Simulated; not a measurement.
# MgO: Y on a Mg site

What does Y on a Mg site do to the electrons of MgO (P6_3mc host)? The defect is relaxed in a supercell and its densities are compared with the perfect crystal's.

Program: an electronic-structure code. Level of theory: DFT PBE, scalar-relativistic, plane waves, PAW. These are calculated values, not measurements.

## Step 1: The system as given

Symmetry: P6_3mc, No. 186, hexagonal system. Conventional cell: a = 3.308 Å, b = 3.308 Å, c = 4.983 Å, α = 90.00°, β = 90.00°, γ = 120.00°. Mg (site symmetry 3m) is surrounded by 4 O at 1.97 to 1.99 Å. O (site symmetry 3m) has 4 Mg at 1.97 to 1.99 Å in its first shell of neighbours.

Coordinates:

```
Mg O
1.0
    -4.96168    2.86463   -4.98288
     4.96168   -2.86463   -4.98288
    -4.96168   -8.59388    4.98288
Mg O
24 24
Direct
  0.99892 0.83225 0.83333
  0.49892 0.33225 0.83333
  0.16559 0.49892 0.66667
  0.66559 0.99892 0.66667
  0.33225 0.16559 0.50000
  0.83225 0.66559 0.50000
  0.49892 0.83225 0.33333
  0.99892 0.33225 0.33333
  0.66559 0.49892 0.16667
  0.16559 0.99892 0.16667
  0.83225 0.16559 0.00000
  0.33225 0.66559 0.00000
  0.58225 0.74892 0.83333
  0.08225 0.24892 0.83333
  0.74892 0.41559 0.66667
  0.24892 0.91559 0.66667
  0.91559 0.08225 0.50000
  0.41559 0.58225 0.50000
  0.08225 0.74892 0.33333
  0.58225 0.24892 0.33333
  0.24892 0.41559 0.16667
  0.74892 0.91559 0.16667
  0.41559 0.08225 0.00000
  0.91559 0.58225 0.00000
  0.79878 0.63211 0.83333
  0.29878 0.13211 0.83333
  0.96545 0.29878 0.66667
  0.46545 0.79878 0.66667
  0.13211 0.96545 0.50000
  0.63211 0.46545 0.50000
  0.29878 0.63211 0.33333
  0.79878 0.13211 0.33333
  0.46545 0.29878 0.16667
  0.96545 0.79878 0.16667
  0.63211 0.96545 0.00000
  0.13211 0.46545 0.00000
  0.38211 0.54878 0.83333
  0.88211 0.04878 0.83333
  0.54878 0.21545 0.66667
  0.04878 0.71545 0.66667
  0.71545 0.88211 0.50000
  0.21545 0.38211 0.50000
  0.88211 0.54878 0.33333
  0.38211 0.04878 0.33333
  0.04878 0.21545 0.16667
  0.54878 0.71545 0.16667
  0.21545 0.88211 0.00000
  0.71545 0.38211 0.00000
```

The runs take a perfect supercell of 48 atoms; the defect goes to fractional position (0.999, 0.832, 0.833).

## Step 2: The perfect supercell

The input, input.yaml:

```yaml
crystal:
  lattice:
    - [-4.96168, 2.864628, -4.982882]
    - [4.96168, -2.864628, -4.982882]
    - [-4.96168, -8.593883, 4.982881]
  atoms:
    - { symbol: Mg, position: [0.99892, 0.832254, 0.833333] }
    - { symbol: Mg, position: [0.49892, 0.332254, 0.833333] }
    - { symbol: Mg, position: [0.165586, 0.49892, 0.666667] }
    - { symbol: Mg, position: [0.665586, 0.99892, 0.666667] }
    - { symbol: Mg, position: [0.332253, 0.165587, 0.5] }
    - { symbol: Mg, position: [0.832253, 0.665587, 0.5] }
    - { symbol: Mg, position: [0.49892, 0.832254, 0.333333] }
    - { symbol: Mg, position: [0.99892, 0.332254, 0.333333] }
    - { symbol: Mg, position: [0.665586, 0.49892, 0.166667] }
    - { symbol: Mg, position: [0.165586, 0.99892, 0.166667] }
    - { symbol: Mg, position: [0.832253, 0.165587, 0.0] }
    - { symbol: Mg, position: [0.332253, 0.665587, 0.0] }
    - { symbol: Mg, position: [0.582254, 0.74892, 0.833333] }
    - { symbol: Mg, position: [0.082254, 0.24892, 0.833333] }
    - { symbol: Mg, position: [0.74892, 0.415586, 0.666667] }
    - { symbol: Mg, position: [0.24892, 0.915586, 0.666667] }
    - { symbol: Mg, position: [0.915587, 0.082253, 0.5] }
    - { symbol: Mg, position: [0.415587, 0.582253, 0.5] }
    - { symbol: Mg, position: [0.082254, 0.74892, 0.333333] }
    - { symbol: Mg, position: [0.582254, 0.24892, 0.333333] }
    - { symbol: Mg, position: [0.24892, 0.415586, 0.166667] }
    - { symbol: Mg, position: [0.74892, 0.915586, 0.166667] }
    - { symbol: Mg, position: [0.415587, 0.082253, 0.0] }
    - { symbol: Mg, position: [0.915587, 0.582253, 0.0] }
    - { symbol: O, position: [0.79878, 0.632114, 0.833333] }
    - { symbol: O, position: [0.29878, 0.132114, 0.833333] }
    - { symbol: O, position: [0.965446, 0.29878, 0.666667] }
    - { symbol: O, position: [0.465446, 0.79878, 0.666667] }
    - { symbol: O, position: [0.132113, 0.965447, 0.5] }
    - { symbol: O, position: [0.632113, 0.465447, 0.5] }
    - { symbol: O, position: [0.29878, 0.632114, 0.333333] }
    - { symbol: O, position: [0.79878, 0.132114, 0.333333] }
    - { symbol: O, position: [0.465446, 0.29878, 0.166667] }
    - { symbol: O, position: [0.965446, 0.79878, 0.166667] }
    - { symbol: O, position: [0.632113, 0.965447, 0.0] }
    - { symbol: O, position: [0.132113, 0.465447, 0.0] }
    - { symbol: O, position: [0.382114, 0.54878, 0.833333] }
    - { symbol: O, position: [0.882114, 0.04878, 0.833333] }
    - { symbol: O, position: [0.54878, 0.215446, 0.666667] }
    - { symbol: O, position: [0.04878, 0.715446, 0.666667] }
    - { symbol: O, position: [0.715447, 0.882113, 0.5] }
    - { symbol: O, position: [0.215447, 0.382113, 0.5] }
    - { symbol: O, position: [0.882114, 0.54878, 0.333333] }
    - { symbol: O, position: [0.382114, 0.04878, 0.333333] }
    - { symbol: O, position: [0.04878, 0.215446, 0.166667] }
    - { symbol: O, position: [0.54878, 0.715446, 0.166667] }
    - { symbol: O, position: [0.215447, 0.882113, 0.0] }
    - { symbol: O, position: [0.715447, 0.382113, 0.0] }
basis:
  ecutwfc: 420
  fft_grid_basis: typed
kpoints:
  mp_grid: { grid: [2, 2, 2] }
hamiltonian:
  xc: pbe
  pseudopotentials: { kind: paw }
scf:
  occupations: { method: gaussian, width: 0.05 }
output:
  forces: true
  stress: false
  eigenvalues: true
  bader: false
  write_density: true
  volumetric_format: npy
```

On the command line:

```bash
$ dft run input.yaml --threads 4 --pin off --max-ram 10240MiB --backend cpu --events-out ev --progress --plain --runs-dir out
```

What it wrote, shortened:

```text
Warning: the atoms were moved onto the symmetric positions of the space group found under crystal.symmetry.tolerance 1.0e-5 (fractional; no operation is sought that the atoms, as they stand in a round, miss by more than twice it, and no atom is moved by as much as it), and the run uses [...]
Warning: RAYON_NUM_THREADS=4 ignored (pool sized by the plan → 4); use --threads N
[...]
Pseudopotentials: kind: paw
Pseudopotential: Mg, paw, valence charge 10, recommended cutoff 420 eV (normal), Mg.paw
Pseudopotential: O, paw, valence charge 6, recommended cutoff 420 eV (normal), O.paw
Functional definition: PBE
[...]
Crystal: 48 atoms, lattice volume = 566.588 Å³
Basis set: ecut = 420 eV, 11139 PW (Γ), exchange–correlation on 108×108×150 points (8 copies of the dense FFT grid, shifted against one another)
[...]
SCF iter   1: F=—  HF=-59855.888221 eV  |F-HF|=—  |Δ(HF+E_count)|=         —  Δρ=9.95e-4  dr2=4.29e-3  ethr=1.77e-3  ⟨swp⟩=5.4  Hψ=4831  notcnv=0  defer=74
[...]
SCF iter   6: F=-59855.887094 eV  HF=-59855.887094 eV  |F-HF|=1.07e-8  |Δ(HF+E_count)|=   3.82e-8  Δρ=1.94e-6  dr2=1.57e-8  ethr=2.60e-11  ⟨swp⟩=9.4  Hψ=4467  notcnv=0
[...]
SCF converged after 6 iterations
Free energy (F): -59855.887094 eV
[...]
E sigma→0 (E₀):  -59855.887094 eV
Fermi energy:    6.817309 eV
[...]
--- Forces (eV/Å), atoms counted from 1 ---
  atom   1  Mg     0.00010558    -0.00006096     0.00772900
  atom   2  Mg     0.00010558    -0.00006096     0.00772900
  atom   3  Mg     0.00010558    -0.00006096     0.00772900
  atom   4  Mg     0.00010558    -0.00006096     0.00772900
  atom   5  Mg     0.00010558    -0.00006096     0.00772900
  atom   6  Mg     0.00010558    -0.00006096     0.00772900
  atom   7  Mg     0.00010558    -0.00006096     0.00772900
  atom   8  Mg     0.00010558    -0.00006096     0.00772900
[...]
--- Band table (eV; the first three rows and the last of 5) ---
[...]
```

Wall time 7.2 s (4 threads of Intel Xeon Platinum 8375C at 2.90GHz (Ice Lake), shared host); peak memory 2.6 GiB.

## Step 3: Relaxing the defect cell

Atoms within 3.2 Å of the site are nudged at random by about 0.03 Å, and the nearest get small starting moments, so that symmetry and spin can break.

Edit input.yaml of step 2 so:

```diff
@@ -6,3 +6,3 @@
   atoms:
-    - { symbol: Mg, position: [0.99892, 0.832254, 0.833333] }
+    - { symbol: "Y", position: [0.9995477035, 0.8302422265, 0.8275200937], spin: 0.5 }
     - { symbol: Mg, position: [0.49892, 0.332254, 0.833333] }
@@ -18,6 +18,6 @@
     - { symbol: Mg, position: [0.332253, 0.665587, 0.0] }
-    - { symbol: Mg, position: [0.582254, 0.74892, 0.833333] }
-    - { symbol: Mg, position: [0.082254, 0.24892, 0.833333] }
-    - { symbol: Mg, position: [0.74892, 0.415586, 0.666667] }
-    - { symbol: Mg, position: [0.24892, 0.915586, 0.666667] }
+    - { symbol: Mg, position: [0.576193342, 0.7465419635, 0.832801286] }
+    - { symbol: Mg, position: [0.082331351, 0.253603404, 0.8370074872] }
+    - { symbol: Mg, position: [0.7451420881, 0.4196135387, 0.6659054142] }
+    - { symbol: Mg, position: [0.2480569099, 0.9133943654, 0.6595832636] }
     - { symbol: Mg, position: [0.915587, 0.082253, 0.5] }
@@ -28,6 +28,6 @@
     - { symbol: Mg, position: [0.74892, 0.915586, 0.166667] }
-    - { symbol: Mg, position: [0.415587, 0.082253, 0.0] }
-    - { symbol: Mg, position: [0.915587, 0.582253, 0.0] }
-    - { symbol: O, position: [0.79878, 0.632114, 0.833333] }
-    - { symbol: O, position: [0.29878, 0.132114, 0.833333] }
+    - { symbol: Mg, position: [0.4152338693, 0.0797751337, 0.0001753258] }
+    - { symbol: Mg, position: [0.9173170035, 0.5736198969, -0.0005398074] }
+    - { symbol: O, position: [0.8026296497, 0.6343537291, 0.836484393], spin: 0.5 }
+    - { symbol: O, position: [0.2938600942, 0.130794166, 0.8289870708] }
     - { symbol: O, position: [0.965446, 0.29878, 0.666667] }
@@ -43,5 +43,5 @@
     - { symbol: O, position: [0.382114, 0.54878, 0.833333] }
-    - { symbol: O, position: [0.882114, 0.04878, 0.833333] }
+    - { symbol: O, position: [0.8835253114, 0.0451850045, 0.8331573172], spin: 0.5 }
     - { symbol: O, position: [0.54878, 0.215446, 0.666667] }
-    - { symbol: O, position: [0.04878, 0.715446, 0.666667] }
+    - { symbol: O, position: [0.0482475083, 0.7131468491, 0.6680913902], spin: 0.5 }
     - { symbol: O, position: [0.715447, 0.882113, 0.5] }
@@ -52,4 +52,6 @@
     - { symbol: O, position: [0.54878, 0.715446, 0.166667] }
-    - { symbol: O, position: [0.215447, 0.882113, 0.0] }
+    - { symbol: O, position: [0.2146316009, 0.879420607, -0.0012489513], spin: 0.5 }
     - { symbol: O, position: [0.715447, 0.382113, 0.0] }
+magnetization:
+  spin_polarized: true
 basis:
@@ -67,5 +69,10 @@
   stress: false
-  eigenvalues: true
+  eigenvalues: false
   bader: false
-  write_density: true
+  write_density: false
   volumetric_format: npy
+  populations: true
+relax:
+  adjacent_minimum: "off"
+  max_steps: 30
+  f_tol: 0.05
```

On the command line:

```bash
$ dft run input.yaml --threads 4 --pin off --max-ram 10240MiB --backend cpu --events-out ev --progress --plain --runs-dir out
```

What it wrote:

```text
settings of this run that can trade accuracy for cost: output.eigenvalues: false. Do not mix this run's numbers with those of runs without the same settings; the input reference describes each key
Warning: RAYON_NUM_THREADS=4 ignored (pool sized by the plan → 4); use --threads N
Engine: dft, x86_64-unknown-linux-gnu
[... 1 set-up line as earlier in the session ...]
Pseudopotential: Y, paw, valence charge 11, recommended cutoff 420 eV (normal), Y.paw
[... 3 set-up lines as earlier in the session ...]
  parameter kappa = 0.804
  parameter beta = 0.06672455060314922
  exchange = pbe_x(kappa = kappa, mu = beta*pi^2/3)
  correlation = pbe_c(beta = beta)
Crystal: 48 atoms, lattice volume = 566.588 Å³
Basis set: ecut = 420 eV, 11139 PW (Γ), exchange–correlation on 108×108×150 points (8 copies of the dense FFT grid, shifted against one another)
Bands: 242, of which v1, the nominal top of the filled ones, is band 193 counted from 1 (192 counted from 0)
Symmetry: 1 space group operations
Space group: P1 (ITA 1), of the structure as read, at distance tolerance 8.3e-5 Å
Magnetic group: BNS 1.1 (UNI 1), of the structure as read, at distance tolerance 8.3e-5 Å
k-points: 8
Non-local potential: Y, projectors of the file, l = 0: 3, l = 1: 2, l = 2: 2, l = 3: 1
Non-local potential: Mg, projectors of the file, l = 0: 3, l = 1: 2, l = 2: 1
Non-local potential: O, projectors of the file, l = 0: 2, l = 1: 2, l = 2: 1
PAW form: soft (Blöchl's): semilocal exchange-correlation on the pseudo side does not see the compensation charge
PAW one-centre angular grid: Y, 590 points (default); XC on 64 Gauss nodes
PAW one-centre angular grid: Mg, 110 points (default); XC on 64 Gauss nodes
PAW one-centre angular grid: O, 110 points (default); XC on 64 Gauss nodes
Initial density: superposition of atomic densities (chi_scale 0.1, normalization cell, long waves kept (reshape's long-wave potential 0.08 eV rms))
Starting moments: Σ|m| = 2.5 μB on 5 of 48 sites
Initial wavefunctions: pseudopotential atomic-orbital guess
Functional: x = pbe(κ = 0.804, μ = 0.2195149727645171), c = pbe(β = 0.06672455060314922)
SCF iter   1: F=—  HF=-61772.874368 eV  |F-HF|=—  |Δ(HF+E_count)|=         —  Δρ=3.84e-2 (↑3.84e-2 ↓3.58e-2)  dr2=2.44e1  dr2_m=6.37e-1  M=0.248 μB ∫|m|=0.445 μB  β_m=0.30  ethr=3.10e-3  ⟨swp⟩=6.0  Hψ=14720  notcnv=0  defer=34
Mixer restart at iter 1: flushing history
preconditioner: auto → Kerker (q_TF=auto, 2.558 Å⁻¹)  [metal: Δε(μ)=0.001 eV  Ē_g=13.929 eV  σ=0.050 eV  W_gap=0.01  n_scr=168 (ndim 8)  ℏωp=21.6 eV  f_vac=0.000  D(μ)=5.48/eV (n_scr^D=28)]
spin=Collinear: Kerker preconditioning applied to the charge; magnetization (m = ρ↑ − ρ↓) channel mixes plain (no charge-response kernel on spin).
SCF iter   2: F=—  HF=-61773.233951 eV  |F-HF|=—  |Δ(HF+E_count)|=   3.60e-1  Δρ=2.72e-2 (↑2.68e-2 ↓2.72e-2)  dr2=1.40e1  dr2_m=3.59e-1  M=0.237 μB ∫|m|=0.368 μB  β_m=0.65  ethr=3.10e-3  ⟨swp⟩=2.0  Hψ=4570  notcnv=0  defer=680
SCF iter   3: F=—  HF=-61778.398159 eV  |F-HF|=—  |Δ(HF+E_count)|=    5.16e0  Δρ=7.84e-3 (↑7.39e-3 ↓7.84e-3)  dr2=2.00e0  dr2_m=8.74e-3  M=0.154 μB ∫|m|=0.179 μB  β_m=0.82  ethr=3.10e-3  ⟨swp⟩=2.9  Hψ=6711  notcnv=0  defer=680
SCF iter   4: F=—  HF=-61778.238977 eV  |F-HF|=—  |Δ(HF+E_count)|=   1.59e-1  Δρ=2.92e-3 (↑2.92e-3 ↓2.92e-3)  dr2=2.55e-1  dr2_m=5.62e-4  M=0.119 μB ∫|m|=0.132 μB  β_m=0.91  ethr=5.20e-4  ⟨swp⟩=2.4  Hψ=5834  notcnv=0  defer=683
SCF iter   5: F=—  HF=-61778.396478 eV  |F-HF|=—  |Δ(HF+E_count)|=         —  Δρ=1.86e-3 (↑1.84e-3 ↓1.86e-3)  dr2=8.35e-2  dr2_m=6.35e-5  M=0.113 μB ∫|m|=0.120 μB  β_m=0.91  ethr=6.64e-5  ⟨swp⟩=2.3  Hψ=5842  notcnv=0  defer=676
SCF iter   6: F=—  HF=-61778.399283 eV  |F-HF|=—  |Δ(HF+E_count)|=   2.80e-3  Δρ=5.95e-4 (↑5.80e-4 ↓5.95e-4)  dr2=1.80e-2  dr2_m=8.45e-6  M=0.107 μB ∫|m|=0.113 μB  β_m=0.95  ethr=2.17e-5  ⟨swp⟩=2.0  Hψ=5516  notcnv=0  defer=676
[... 110 lines left out ...]
    - { symbol: Mg, position: [0.08320073840930486, 0.7467505667134847, 0.33133004541440575] }
    - { symbol: Mg, position: [0.5849488851158293, 0.24849978820024782, 0.3348316309865103] }
    - { symbol: Mg, position: [0.24890441154369522, 0.4152208476498018, 0.16824406066604589] }
    - { symbol: Mg, position: [0.7525571904622015, 0.915958534233664, 0.16762754499458282] }
    - { symbol: Mg, position: [0.4317808612584524, 0.09154659122236575, 0.007768420980705362] }
    - { symbol: Mg, position: [0.9072602535842438, 0.576000917622665, 0.002460108768042757] }
    - { symbol: O, position: [0.7938006498226167, 0.6279248125256394, 0.8330889250316686] }
    - { symbol: O, position: [0.28051709162074057, 0.11467423560632076, 0.833081721586068] }
    - { symbol: O, position: [0.9594921710038619, 0.3000941365867339, 0.6625238036626419] }
    - { symbol: O, position: [0.47061964553552493, 0.7964385763006949, 0.6674332515816929] }
    - { symbol: O, position: [0.12991119178105487, 0.9651180741390886, 0.4956657147990356] }
    - { symbol: O, position: [0.6349997557551383, 0.46591329608869725, 0.5009372441771093] }
    - { symbol: O, position: [0.30087658658974714, 0.6329249458216523, 0.33363951143316367] }
    - { symbol: O, position: [0.8003128476136768, 0.132360128765855, 0.3325171970032066] }
    - { symbol: O, position: [0.46732125373576494, 0.3025303626704322, 0.1705001279516653] }
    - { symbol: O, position: [0.9671523780208594, 0.7980529345991495, 0.16522534219410334] }
    - { symbol: O, position: [0.6362648650970442, 0.9620776560254445, -0.0012709846781743944] }
    - { symbol: O, position: [0.1300597924085047, 0.47065309811613115, 0.0036388589207243666] }
    - { symbol: O, position: [0.36921359275677484, 0.5401566806122341, 0.8330796369233997] }
    - { symbol: O, position: [0.8762963484152566, 0.07216609023567028, 0.8330852183553563] }
    - { symbol: O, position: [0.5367618439837502, 0.2110342960154907, 0.6670914370622949] }
    - { symbol: O, position: [0.05607224727369194, 0.7092484316703593, 0.6516656098083267] }
    - { symbol: O, position: [0.7174101582042809, 0.8809070300627166, 0.5014953112036084] }
    - { symbol: O, position: [0.21771077508009173, 0.3808441719404708, 0.49609639584427384] }
    - { symbol: O, position: [0.8841562412536877, 0.5461698069889929, 0.3295203303258297] }
    - { symbol: O, position: [0.3877224551034584, 0.04973110083944301, 0.33664865547796685] }
    - { symbol: O, position: [0.048990762396280814, 0.21248713100168148, 0.16466407142904] }
    - { symbol: O, position: [0.5547092114420574, 0.7178272816211619, 0.17006812551824446] }
    - { symbol: O, position: [0.2375035006265544, 0.8906740007612857, 0.014506413027895543] }
    - { symbol: O, position: [0.7027505843960564, 0.37701678905270997, -0.0009268492463510719] }
--- Löwdin populations: 48 sites ---
  site symbol       q [e]    m [muB]
     0      Y     10.1800     0.0001
     1     Mg      8.4963     0.0000
     2     Mg      8.4819     0.0000
     3     Mg      8.4734     0.0000
     4     Mg      8.4844     0.0000
     5     Mg      8.4745     0.0000
     6     Mg      8.4832     0.0000
     7     Mg      8.4832     0.0000
     8     Mg      8.4844     0.0000
     9     Mg      8.4745     0.0000
    10     Mg      8.4734     0.0000
    11     Mg      8.4819     0.0000
    12     Mg      8.4794     0.0000
    13     Mg      8.4779     0.0000
    14     Mg      8.4767     0.0000
    15     Mg      8.4761     0.0000
    16     Mg      8.4855     0.0000
    17     Mg      8.4828     0.0000
    18     Mg      8.4831     0.0000
    19     Mg      8.4831     0.0000
    20     Mg      8.4855     0.0000
    21     Mg      8.4828     0.0000
    22     Mg      8.4761     0.0000
    23     Mg      8.4767     0.0000
    24      O      7.1751     0.0000
    25      O      7.3194     0.0000
    26      O      7.4009     0.0000
    27      O      7.4008     0.0000
    28      O      7.4066     0.0000
    29      O      7.4018     0.0000
    30      O      7.4053     0.0000
    31      O      7.4053     0.0000
    32      O      7.4066     0.0000
    33      O      7.4018     0.0000
    34      O      7.4008     0.0000
    35      O      7.4009     0.0000
    36      O      7.3908     0.0000
    37      O      7.1591     0.0000
    38      O      7.4026     0.0000
    39      O      7.1546     0.0000
    40      O      7.3978     0.0000
    41      O      7.4081     0.0000
    42      O      7.4080     0.0000
    43      O      7.4080     0.0000
    44      O      7.3978     0.0000
    45      O      7.4081     0.0000
    46      O      7.1546     0.0000
    47      O      7.4026     0.0000
  spilling = 0.008171 (of n_electrons = 385.000000)
settings of this run that can trade accuracy for cost: output.eigenvalues: false. Do not mix this run's numbers with those of runs without the same settings; the input reference describes each key
```

Wall time 2.1 min (4 threads of Intel Xeon Platinum 8375C at 2.90GHz (Ice Lake), shared host); peak memory 3.5 GiB.

| step | energy from step 1 (eV) | largest force component (eV/Å) |
| --- | --- | --- |
| 1 | 0.000 | 5.073 |
| 2 | -1.433 | 0.829 |
| 3 | -1.579 | 0.207 |
| 4 | -1.588 | 0.091 |
| 5 | -1.589 | 0.015 |

(Part 1 of 3 ends here.)
